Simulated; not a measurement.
# GdCu (Pm-3m): comparison of functionals at one structure, by script

How far apart do the functionals lie for GdCu (Pm-3m) at one structure? Aim: a comparison of functionals at one structure, for GdCu (Pm-3m), run from a script.

Program: an electronic-structure code, driven from Python. The levels of theory stand in the script. These are calculated values, not measurements.

**1. The structure**

Symmetry: Pm-3m, No. 221, cubic system. Conventional cell: a = 3.502 Å, b = 3.502 Å, c = 3.502 Å, α = 90.00°, β = 90.00°, γ = 90.00°. Around Gd (site symmetry m-3m) lie 8 Cu at 3.03 Å. Around Cu (site symmetry m-3m) lie 8 Gd at 3.03 Å.

The script reads POSCAR_gdcu:

```text
GdCu
1.0
   3.50200000    0.00000000    0.00000000
   0.00000000    3.50200000    0.00000000
   0.00000000    0.00000000    3.50200000
Gd Cu
1 1
Direct
   0.50000000    0.50000000    0.50000000
   0.00000000    0.00000000    0.00000000
```

**2. The code**

xc_gdcu.py reads:

```python
# -*- coding: utf-8 -*-
import warnings

import dft
from ase.io import read

warnings.simplefilter("ignore", dft.DeckWarning)

atoms = read("POSCAR_gdcu", format="vasp")
system = dft.Crystal.from_ase(atoms).moments(Gd=7)

base = system.calculation()
base = base.kpoints(mesh=(7, 7, 7))
base = base.occupations("fermi_dirac", width=0.15)
base = base.spin(dft.SpinTreatment.COLLINEAR).forces()
base = base.stress()

rows = []
for value in ["blyp", "r2scan", "pbe", "revpbe", "rpbe"]:
    rep = base.functional(value).run(threads=1, pin="off").report
    rows.append((value, rep["free_energy_ev"] / len(rep["lattice"]["sites"]), rep["n_iterations"], sum(rep["stress_gpa"][i][i] for i in range(3)) / 3, max(abs(f) for row in rep["forces_ev_ang"] for f in row), rep["magnetization_mub"], rep["n_kpoints"]))

print("  functional   F/atom (eV)    iterations       P (GPa)  max force (eV/A)  moment (muB)      k-points")
for row in rows:
    print(f"{str(row[0]):>12s}  {row[1]:12.5f}  {row[2]:12d}  {row[3]:12.3f}  {row[4]:16.4f}  {row[5]:12.3f}  {row[6]:12d}")
```

**3. The calls as engine input**

The engine receives this input (first run):

```yaml
crystal:
  lattice:
    - [3.502, 0.0, 0.0]
    - [0.0, 3.502, 0.0]
    - [0.0, 0.0, 3.502]
  atoms:
    - { symbol: Gd, position: [0.5, 0.5, 0.5] }
    - { symbol: Cu, position: [0.0, 0.0, 0.0] }
kpoints:
  mp_grid:
    grid: [7, 7, 7]
hamiltonian:
  xc: blyp
magnetization:
  spin_polarized: true
  per_species:
    Gd: 7.0
scf:
  occupations:
    method: fermi_dirac
    width: 0.15
output:
  forces: true
  stress: true
```

**4. Running it**

On the command line:

```console
$ python xc_gdcu.py
```

The program printed:

```text
  functional   F/atom (eV)    iterations       P (GPa)  max force (eV/A)  moment (muB)      k-points
        blyp   -7994.10736            14         4.291            0.0000         7.104            20
      r2scan   -7988.90762            17        -0.769            0.0000         7.546            20
         pbe   -7978.94443            16         0.912            0.0000         7.224            20
      revpbe   -7984.69214            15         2.768            0.0000         7.228            20
        rpbe   -7987.01685            13         3.468            0.0000         7.230            20
```

It took 22 s on 1 thread of Intel Xeon 6975P-C (Granite Rapids), shared host; peak memory 0.62 GiB.

**5. Inputs of later runs**

The engine's inputs for some of the other runs:

Run 2, against run 1:

```diff
@@ -13 +13 @@
-  xc: blyp
+  xc: r2scan
```

Run 4, against run 1:

```diff
@@ -13 +13 @@
-  xc: blyp
+  xc: revpbe
```

Run 5, against run 1:

```diff
@@ -13 +13 @@
-  xc: blyp
+  xc: rpbe
```

Lines on the test bed's own set-up are left out of the output.

A comment line of the script is reworded here; the code is as run.

**6. Run by run**

The 5 runs, in the order started:

| run | functional | energy (eV/atom) | pressure (GPa) | moment (μB/cell) | SCF cycles | CPU time (s) |
| --- | --- | --- | --- | --- | --- | --- |
| 1 | blyp | -7994.1074 | 4.29 | 7.10 | 14 | 3.5 |
| 2 | r2scan | -7988.9076 | -0.77 | 7.55 | 17 | 7.2 |
| 3 | pbe | -7978.9444 | 0.91 | 7.22 | 16 | 3.1 |
| 4 | revpbe | -7984.6921 | 2.77 | 7.23 | 15 | 3.3 |
| 5 | rpbe | -7987.0169 | 3.47 | 7.23 | 13 | 3 |

Energies are free energies F = E - TS of the smeared occupations. Totals under unlike functionals or potentials can't be compared directly.

**7. Results**

| quantity | value |
| --- | --- |
| runs compared | 5 |
| pressure at this cell | -0.8 (r2scan) to 4.3 GPa (blyp) |

In words: From lowest to highest: r2SCAN (-0.8 GPa), PBE (0.9 GPa), revPBE (2.8 GPa), RPBE (3.5 GPa) and BLYP (4.3 GPa). At a fixed cell a lower pressure usually means a smaller equilibrium volume, so r2SCAN prefers the smallest cell and BLYP the largest. Open f shells: without a Hubbard U, without spin-orbit coupling; the state reached hangs on the start and needn't be the lowest. For a metal this k-point mesh is coarse: on a finer one energies can move by several to tens of meV an atom and pressures by half a GPa or more, differences at one mesh by less. The overall sign of a collinear moment is arbitrary, and semilocal functionals can give small moments to compounds that are paramagnetic. A Fermi-Dirac width this large means warm electrons, whose thermal share enters the free energy. Forces vanish by symmetry here and test nothing. Pressure is positive in compression. r2SCAN tends to overestimate the moments of itinerant magnets. Total energies of different functionals can't be compared; pressures, moments and gaps at this one structure can.
